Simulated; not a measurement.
# Ge2W (I4/mmm): further runs, part 2 of 2

**3. Relaxation of cell and atoms, r2SCAN**

input.yaml

```yaml
crystal:
  lattice:
    - [-1.66, 1.66, 4.096]
    - [1.66, -1.66, 4.096]
    - [1.66, 1.66, -4.096]
  atoms:
    - { symbol: W, position: [0.0, 0.0, 0.0] }
    - { symbol: Ge, position: [0.6667, 0.6667, 0.0] }
    - { symbol: Ge, position: [0.3333, 0.3333, 0.0] }
hamiltonian:
  xc: r2scan
  pseudopotentials: { kind: paw }
kpoints:
  mp_grid: { grid: [11, 11, 11] }
scf:
  occupations: { method: fermi_dirac, width: 0.05 }
output:
  forces: true
  stress: true
  eigenvalues: true
  write_density: true
  write_potential: true
  elf: true
  volumetric_format: npy
relax:
  f_tol: 0.01
  max_steps: 40
  cell: { stress_tol: 0.05 }
```

Potentials or basis: built-in PAW.

Launch:

```sh
$ dft run input.yaml --threads 2 --pin off --max-ram 5632MiB --backend cpu --events-out ev --progress --plain --runs-dir out
```

Output:

```text
Warning: RAYON_NUM_THREADS=2 ignored (pool sized by the plan → 2); use --threads N
Engine: dft, x86_64-unknown-linux-gnu
Pseudopotentials: kind: paw
Pseudopotential: W, paw, valence charge 14, recommended cutoff 500 eV (meta_gga), W.paw
Pseudopotential: Ge, paw, valence charge 14, recommended cutoff 500 eV (meta_gga), Ge.paw
Functional definition: r2SCAN
  parameter k0 = 0.174
  parameter k1 = 0.065
  parameter a1 = 4.9479
  exchange = r2scan_x(k0 = k0, k1 = k1, a1 = a1)
  correlation = r2scan_c
Crystal: 3 atoms, lattice volume = 45.148 Å³
Basis set: ecut = 500 eV, 1139 PW (Γ), exchange–correlation on 144×144×144 points (64 copies of the dense FFT grid, shifted against one another)
Bands: 26, of which v1, the nominal top of the filled ones, is band 21 counted from 1 (20 counted from 0)
Symmetry: 16 space group operations
Space group: I4/mmm (ITA 139), of the structure as read, at distance tolerance 3.6e-5 Å
k-points: 126 of 1331
Non-local potential: W, projectors of the file, l = 0: 3, l = 1: 2, l = 2: 2, l = 3: 1
Non-local potential: Ge, projectors of the file, l = 0: 2, l = 1: 2, l = 2: 3, l = 3: 1
PAW form: soft (Blöchl's): semilocal exchange-correlation on the pseudo side does not see the compensation charge
PAW frozen core: W, regenerated for the run's functional (the file was generated under x = pbe(κ = 0.804, μ = 0.2195149727645171), c = pbe(β = 0.06672455060314922))
PAW frozen core: Ge, regenerated for the run's functional (the file was generated under x = pbe(κ = 0.804, μ = 0.2195149727645171), c = pbe(β = 0.06672455060314922))
PAW one-centre angular grid: W, 590 points (default); XC on 160 Gauss nodes
PAW one-centre angular grid: Ge, 590 points (default); XC on 160 Gauss nodes
Initial density: superposition of atomic densities (neutral atoms: chi_scale 0, normalization atom), corrected by the library's trained network
Initial wavefunctions: pseudopotential atomic-orbital guess
Functional: x = r2scan, c = r2scan; τ floored in thin density (d = 2e-4 eV/Å³)
SCF iter   1: F=—  HF=-19002.653852 eV  |F-HF|=—  |Δ(HF+E_count)|=         —  Δρ=9.01e-3  dr2=1.84e-2  dr2_τ=4.76e-2  ethr=1.77e-3  ⟨swp⟩=5.9  Hψ=15155  notcnv=0
preconditioner: auto → Kerker (q_TF=auto, 2.696 Å⁻¹)  [metal: Δε(μ)=0.077 eV  Ē_g=20.767 eV  σ=0.050 eV  W_gap=0.33  n_scr=14 (ndim 8)  ℏωp=32.2 eV  f_vac=0.000  D(μ)=0.73/eV (n_scr^D=2)]
SCF iter   2: F=—  HF=-19002.706613 eV  |F-HF|=—  |Δ(HF+E_count)|=   5.28e-2  Δρ=3.86e-3  dr2=2.90e-3  dr2_τ=1.79e-4  ethr=4.38e-5  ⟨swp⟩=2.0  Hψ=6999  notcnv=0  defer=57
SCF iter   3: F=—  HF=-19002.707485 eV  |F-HF|=—  |Δ(HF+E_count)|=   8.72e-4  Δρ=1.75e-3  dr2=4.34e-4  dr2_τ=2.79e-5  ethr=6.91e-6  ⟨swp⟩=2.0  Hψ=3804  notcnv=0  defer=57
SCF iter   4: F=—  HF=-19002.707819 eV  |F-HF|=—  |Δ(HF+E_count)|=   3.33e-4  Δρ=4.36e-4  dr2=4.27e-5  dr2_τ=8.44e-6  ethr=1.03e-6  ⟨swp⟩=3.0  Hψ=5761  notcnv=0  defer=57
SCF iter   5: F=—  HF=-19002.707876 eV  |F-HF|=—  |Δ(HF+E_count)|=   5.75e-5  Δρ=1.11e-4  dr2=3.90e-6  dr2_τ=1.20e-7  ethr=1.02e-7  ⟨swp⟩=2.0  Hψ=5590  notcnv=0  defer=57
SCF iter   6: F=—  HF=-19002.707881 eV  |F-HF|=—  |Δ(HF+E_count)|=   4.89e-6  Δρ=2.22e-5  dr2=4.23e-7  dr2_τ=1.16e-8  ethr=9.28e-9  ⟨swp⟩=2.0  Hψ=5601  notcnv=0  defer=57
SCF iter   7: F=-19002.707881 eV  HF=-19002.707881 eV  |F-HF|=3.37e-9  |Δ(HF+E_count)|=   9.19e-9  Δρ=5.60e-6  dr2=1.58e-8  dr2_τ=1.98e-9  ethr=2.38e-10  ⟨swp⟩=11.2  Hψ=21220  notcnv=0
SCF 1 converged in 7 iterations: F = -19002.707881 eV  dr2 = 1.58e-8
relax step   1: F+E_penalty+E_count = -19002.70788109 eV  Δ(F+E_penalty+E_count) = +0.000e0 eV  max|allowed force component| = 6.854e-1 eV/Å  Δτ_max = 0.0000 Å  P = -0.559 GPa  Ω = 45.148 Å³  (7 SCF iters, dr2 threshold 1.00e-7 eV, accepted)
[... 37 lines left out ...]
SCF iter   1: F=—  HF=-19002.732836 eV  |F-HF|=—  |Δ(HF+E_count)|=         —  Δρ=1.78e-5  dr2=3.91e-8  dr2_τ=5.46e-9  ethr=1.67e-8  ⟨swp⟩=3.7  Hψ=22850  notcnv=0
preconditioner: auto → Kerker (q_TF=auto, 2.695 Å⁻¹)  [metal: Δε(μ)=0.075 eV  Ē_g=20.696 eV  σ=0.050 eV  W_gap=0.34  n_scr=14 (ndim 8)  ℏωp=32.2 eV  f_vac=0.000  D(μ)=0.66/eV (n_scr^D=2)]
SCF iter   2: F=—  HF=-19002.732836 eV  |F-HF|=—  |Δ(HF+E_count)|=   5.56e-7  Δρ=1.00e-5  dr2=1.89e-8  dr2_τ=4.22e-9  ethr=9.31e-11  ⟨swp⟩=2.0  Hψ=5368  notcnv=0
SCF iter   3: F=—  HF=-19002.732836 eV  |F-HF|=—  |Δ(HF+E_count)|=   1.46e-7  Δρ=2.67e-6  dr2=3.40e-9  dr2_τ=1.43e-10  ethr=4.50e-11  ⟨swp⟩=2.7  Hψ=4635  notcnv=0
SCF iter   4: F=—  HF=-19002.732836 eV  |F-HF|=—  |Δ(HF+E_count)|=   1.03e-9  Δρ=1.18e-6  dr2=1.91e-10  dr2_τ=7.72e-11  ethr=8.09e-12  ⟨swp⟩=2.0  Hψ=5415  notcnv=0
SCF iter   5: F=-19002.732836 eV  HF=-19002.732836 eV  |F-HF|=2.18e-11  |Δ(HF+E_count)|=   2.66e-9  Δρ=1.11e-7  dr2=9.98e-12  dr2_τ=1.72e-12  ethr=1.00e-12  ⟨swp⟩=4.9  Hψ=15925  notcnv=0
SCF 5 converged in 5 iterations: F = -19002.732836 eV  dr2 = 9.98e-12
relax step   5: F+E_penalty+E_count = -19002.73283631 eV  Δ(F+E_penalty+E_count) = -5.875e-6 eV  max|allowed force component| = 3.932e-3 eV/Å  Δτ_max = 0.0000 Å  P = +0.020 GPa  Ω = 45.164 Å³  stress off target by 2.32e-2 GPa  SCF on the basis re-selected at this cell (its energy is not comparable with the rows above)  (5 SCF iters)
basis re-selected at this cell: Δ(F+E_penalty+E_count) = -5.875e-6 eV, ΔP = +0.000 GPa vs the last step (what re-selecting the basis moved, of the pressure what is left beyond the Pulay correction that the steps carried, after the strain that the cell walked since its last selection, with what the two solves' SCF thresholds leave and, on support functions, any second-order correction that the steps lacked; it is no measure of the basis error at this ecutwfc). This SCF's stress stands 2.32e-2 GPa from its target on what of the cell is left free (relax.cell.stress_tol is 5.00e-2 GPa) and its largest allowed force component is 3.93e-3 eV/Å (relax.f_tol is 1.00e-2 eV/Å): within both
SCF converged after 5 iterations
Free energy (F): -19002.732836 eV
Harris-Foulkes:  -19002.732836 eV  (|F-HF|=2.18e-11)
Internal energy: -19002.727327 eV  (E = F + TS)
E sigma→0 (E₀):  -19002.730082 eV
Entropy (-TS):   -0.005509 eV (-1.836 meV/atom)
Fermi energy:    17.777606 eV
--- Per-component energies (eV) ---
  E_band       = -228.506098
  E_kinetic    = 678.156871
  E_local      = -4467.443697  (includes V_loc(G=0)·N_el)
  E_nonlocal   = 843.688209
  E_hartree    = 1941.190570
  E_xc         = -389.535686
  E_vxc        = -399.599827  (∫ρ·V_xc dr)
  E_paw        = -12663.169007  (= ΣΔE_a)
  E_vpaw       = -787.120104  (= ΣTr[D̂ρ^β])
  E_aug_tail   = -0.000015  (compensation charges beyond the density's cutoff)
  E_vtau       = 21.431372  (kinetic-family band-sum trace: ∫τ·v_τ [+ j·A + Jᵃ·Aᵃ] dr)
  E_ewald      = -4942.855091
  E_core_change = -2.759480  (= ΣΔE_core)
  E_smearing   = -0.005509  (= −TS)
  E_closure    = 0.000000  (closes the sum)
  Σ components = -19002.732836   (vs F -19002.732836, Δ=0.00e0)
--- Forces (eV/Å), atoms counted from 1 ---
  atom   1  W     -0.00000000     0.00000000     0.00000000
  atom   2  Ge    -0.00000000     0.00000000    -0.00393225
  atom   3  Ge     0.00000000     0.00000000     0.00393225
  max |Σ_I F_I| component: 4.86e-17 eV/Å
--- Stress (GPa, compression-positive) ---
        0.023163       0.000000       0.000000
        0.000000       0.023163       0.000000
        0.000000       0.000000       0.014598
  P = ⅓ Tr σ = 0.0203 GPa (0.203 kbar)
--- Band table (eV; the first three rows and the last of 126) ---
  k-point 0: bands = ["-58.1806", "-21.8099", "-21.8015", "-21.8015", "-7.8302", "-7.8217", "-7.8009", "-7.7754", "-7.7754", "-7.7456", "-7.7346", "-7.7346", "-7.7301", "-7.6836", "2.9185", "11.0179", "12.6588", "14.8158", "15.0081", "15.0081", "18.3768", "20.2205", "21.0777", "21.0777", "22.0359", "22.9992"]
  k-point 1: bands = ["-58.1797", "-21.8138", "-21.8125", "-21.8073", "-7.8339", "-7.8160", "-7.8035", "-7.7809", "-7.7746", "-7.7429", "-7.7389", "-7.7377", "-7.7203", "-7.6808", "3.1811", "11.2552", "12.2137", "14.5021", "14.8429", "15.5999", "17.2698", "19.6307", "20.9849", "21.2225", "21.9653", "22.5108"]
  k-point 2: bands = ["-58.1775", "-21.8455", "-21.8420", "-21.8006", "-7.8515", "-7.8043", "-7.8034", "-7.7893", "-7.7682", "-7.7482", "-7.7443", "-7.7284", "-7.7109", "-7.6718", "3.9412", "11.5837", "11.7936", "13.4240", "14.9613", "15.4058", "16.1098", "19.4154", "21.1994", "21.4546", "21.7436", "22.2350"]
  k-point 125: bands = ["-58.1801", "-21.8177", "-21.8146", "-21.8005", "-7.8891", "-7.8336", "-7.8277", "-7.8227", "-7.8190", "-7.7209", "-7.6924", "-7.6915", "-7.6861", "-7.6644", "5.1728", "6.1330", "14.1744", "15.3182", "16.5682", "16.9965", "17.2588", "17.2808", "18.7958", "21.3416", "22.3250", "25.1736"]
--- Relaxed structure (4 steps of the walk, 4 accepted, 1 SCFs on fresh bases) ---
  F+E_penalty+E_count = -19002.73283631 eV   max|allowed force component| = 3.932e-3 eV/Å   (the final SCF, on the basis selected at the relaxed cell)
  cell:  # Å, volume = 45.1643 Å³
    - [-1.6613425132324946, 1.6613425132324946, 4.090883417755791]
    - [1.6613425132324946, -1.6613425132324946, 4.090883417755791]
    - [1.6613425132324946, 1.6613425132324946, -4.090883417755791]
  atoms:
    - { symbol: W, position: [7.058607893785833e-20, 7.058607893785851e-20, 2.7917282702902334e-34] }
    - { symbol: Ge, position: [0.6623543088106892, 0.6623543088106892, -5.220824637286845e-35] }
    - { symbol: Ge, position: [0.33764569118931087, 0.33764569118931087, -9.778091650794511e-35] }
```

rho_z.tsv:

```text
# z_ang	rho[e/angstrom^3]
# format = dft-planar-average/11
# lattice	-1.661342513	1.661342513	4.090883418
# lattice	1.661342513	-1.661342513	4.090883418
# lattice	1.661342513	1.661342513	-4.090883418
# sites	3
# site	74	0.000000000	0.000000000	0.000000000
# site	32	-0.000000000	0.000000000	5.419228517
# site	32	-0.000000000	0.000000000	2.762538318
0.000000	2.517520e0
0.131044	2.437260e0
0.262087	2.218300e0
0.393131	1.915322e0
0.524174	1.591031e0
0.655218	1.293250e0
[... 28 lines left out ...]
4.455481	2.218300e0
4.586524	2.437260e0
```

v_z.tsv:

```text
# z_ang	v_es[eV]	v_tot[eV]
# format = dft-planar-average/11
# xc	r2scan
# density_cutoff_ev	2000
# datasets	W=:simpson_from_first_knot:soft:shift=0	Ge=:simpson_from_first_knot:soft:shift=0
# lattice	-1.661342513	1.661342513	4.090883418
# lattice	1.661342513	-1.661342513	4.090883418
# lattice	1.661342513	1.661342513	-4.090883418
# sites	3
# site	74	0.000000000	0.000000000	0.000000000
# site	32	-0.000000000	0.000000000	5.419228517
# site	32	-0.000000000	0.000000000	2.762538318
0.000000	-4.837848e-1	-1.622294e1
0.131044	-3.599223e-1	-1.606068e1
0.262087	8.212713e-3	-1.558838e1
0.393131	6.101808e-1	-1.483408e1
0.524174	1.428516e0	-1.381316e1
0.655218	2.439602e0	-1.252607e1
[... 28 lines left out ...]
4.455481	8.212713e-3	-1.558838e1
4.586524	-3.599223e-1	-1.606068e1
```

It took 57 s on 2 threads of AMD EPYC 7R43 (Zen 3), shared host; peak memory 0.72 GiB.

Results:

- Free energy: -19002.7328 eV
- Relaxed volume: 15.05 Å³/atom
- Relaxed cell: a = 4.718 Å, b = 4.718 Å, c = 4.718 Å, α = 138.76°, β = 138.76°, γ = 59.74°
- Space group after relaxing (to 0.05 Å): I4/mmm (No. 139)
- Energy gained by relaxing: 8.3 meV/atom
- Ionic steps: 5
- Pressure after relaxing: 0.0 GPa
- Largest force after relaxing: 0.004 eV/Å
- Band gap on the k mesh: none (metal or under the smearing width)

Forces in eV/Å, atoms in the order of the input:
```
W    0.000  0.000  0.000
Ge   0.000  0.000 -0.004
Ge   0.000  0.000  0.004
```

Step by step:
```
step  energy change (eV)  largest force (eV/Å)  volume (Å³)
   1              0.0000                0.6854        45.15
   2             -0.0176                0.3348        44.96
   3             -0.0247                0.0042        45.26
   4             -0.0249                0.0040        45.16
   5             -0.0250                0.0039        45.16
```

Final structure:
```
CELL_PARAMETERS angstrom
-1.66134 1.66134 4.09088
1.66134 -1.66134 4.09088
1.66134 1.66134 -4.09088
ATOMIC_POSITIONS crystal
W 0.00000 0.00000 0.00000
Ge 0.66235 0.66235 0.00000
Ge 0.33765 0.33765 0.00000
```

Levels at points of the mesh, in eV from the Fermi level:
| k point | band 19 | band 20 | band 21 | band 22 | band 23 | band 24 |
| --- | --- | --- | --- | --- | --- | --- |
| (0.00, 0.00, 0.00) | -2.77 | -2.77 | 0.60 | 2.44 | 3.30 | 3.30 |

Caveat: the plane-wave basis is chosen anew once the cell has moved, so the energies of steps on either side of that aren't comparable; the PAW data sets come from PBE, with cores solved anew for the run's functional, which leaves a small shift of forces and pressure. Spin-orbit coupling is left out, which matters for the levels of W.

**4. Relaxation of cell and atoms, r2SCAN+U**

Changes to input.yaml since step 3:

```diff
@@ -12,2 +12,3 @@
   pseudopotentials: { kind: paw }
+  hubbard: { sites: [{ species: W, l: d, u_eff: 1.0 }] }
 kpoints:
```

Launch:

```sh
$ dft run input.yaml --threads 2 --pin off --max-ram 5632MiB --backend cpu --events-out ev --progress --plain --runs-dir out
```

It took 64 s on 2 threads of AMD EPYC 7R43 (Zen 3), shared host; peak memory 0.87 GiB.

Results (log left out):

```yaml
Free_energy: -19001.5098 eV
Relaxed_volume: 15.05 Å³/atom
Relaxed_cell: a = 4.714 Å, b = 4.714 Å, c = 4.714 Å, α = 138.71°, β = 138.71°, γ = 59.82°
Space_group_after_relaxing_to_0.05_Å: I4/mmm (No. 139)
Energy_gained_by_relaxing: 9.8 meV/atom
Ionic_steps: 5
Pressure_after_relaxing: 0.0 GPa
Largest_force_after_relaxing: 0.005 eV/Å
Band_gap_on_the_k_mesh: none (metal or under the smearing width)
```

Forces in eV/Å, atoms in the order of the input:
```
W    0.000  0.000  0.000
Ge   0.000  0.000 -0.005
Ge   0.000  0.000  0.005
```

Step by step:
```tsv
step	energy change (eV)	largest force (eV/Å)	volume (Å³)
1	0.0000	0.7356	45.15
2	-0.0202	0.3687	44.92
3	-0.0291	0.0089	45.27
4	-0.0294	0.0048	45.16
5	-0.0294	0.0048	45.16
```

Final structure:
```
W Ge
1.0
    -1.66222    1.66222    4.08604
     1.66222   -1.66222    4.08604
     1.66222    1.66222   -4.08604
W Ge
1 2
Direct
  0.00000 0.00000 0.00000
  0.66202 0.66202 0.00000
  0.33798 0.33798 0.00000
```

Levels at points of the mesh, in eV from the Fermi level:
```csv
k point,band 17,band 18,band 19,band 20,band 21,band 22,band 23,band 24,band 25,band 26
"(0.00, 0.00, 0.00)",-5.09,-2.85,-2.80,-2.80,0.55,2.47,3.29,3.29,4.34,5.24
```

Eigenvalues of the final occupation matrices:
| site | spin | trace | eigenvalues |
| --- | --- | --- | --- |
| site 1 | 1 | 2.66 | 0.43 0.47 0.57 0.60 0.60 |

Caveat: the plane-wave basis is chosen anew once the cell has moved, so the energies of steps on either side of that aren't comparable; U without spin polarisation on a metal has little footing; the PAW data sets come from PBE, with cores solved anew for the run's functional, which leaves a small shift of forces and pressure; the U is typed as a test and isn't derived for this compound.

**5. Overview**

| level | U | cell | target pressure (GPa) | hubbard projectors | double counting | gap on the mesh (eV) | pressure (GPa) | relaxed volume (Å³/atom) |
| --- | --- | --- | --- | --- | --- | --- | --- | --- |
| r2SCAN | - | relaxed to 30 GPa | 30 | - | - | none | 30.0 | - |
| r2SCAN | - | relaxed | - | - | - | none | 0.0 | 15.05 |
| r2SCAN+U | W d U = 1 eV | relaxed | - | ortho-atomic (the default) | fll (the default) | none | 0.0 | 15.05 |

Alike in all rows: task relaxation of cell and atoms; potentials or basis built-in PAW; no spin polarisation; k mesh 11 × 11 × 11; cutoff (eV) 500; smearing fermi-dirac 0.05 eV.

Caveats: the plane-wave basis is chosen anew once the cell has moved, so the energies of steps on either side of that aren't comparable; the PAW data sets come from PBE, with cores solved anew for the run's functional, which leaves a small shift of forces and pressure; U without spin polarisation on a metal has little footing (some runs); the U is typed as a test and isn't derived for this compound (some runs).

Total energies depend on the potentials used, so only differences within one code and one set of settings carry meaning.
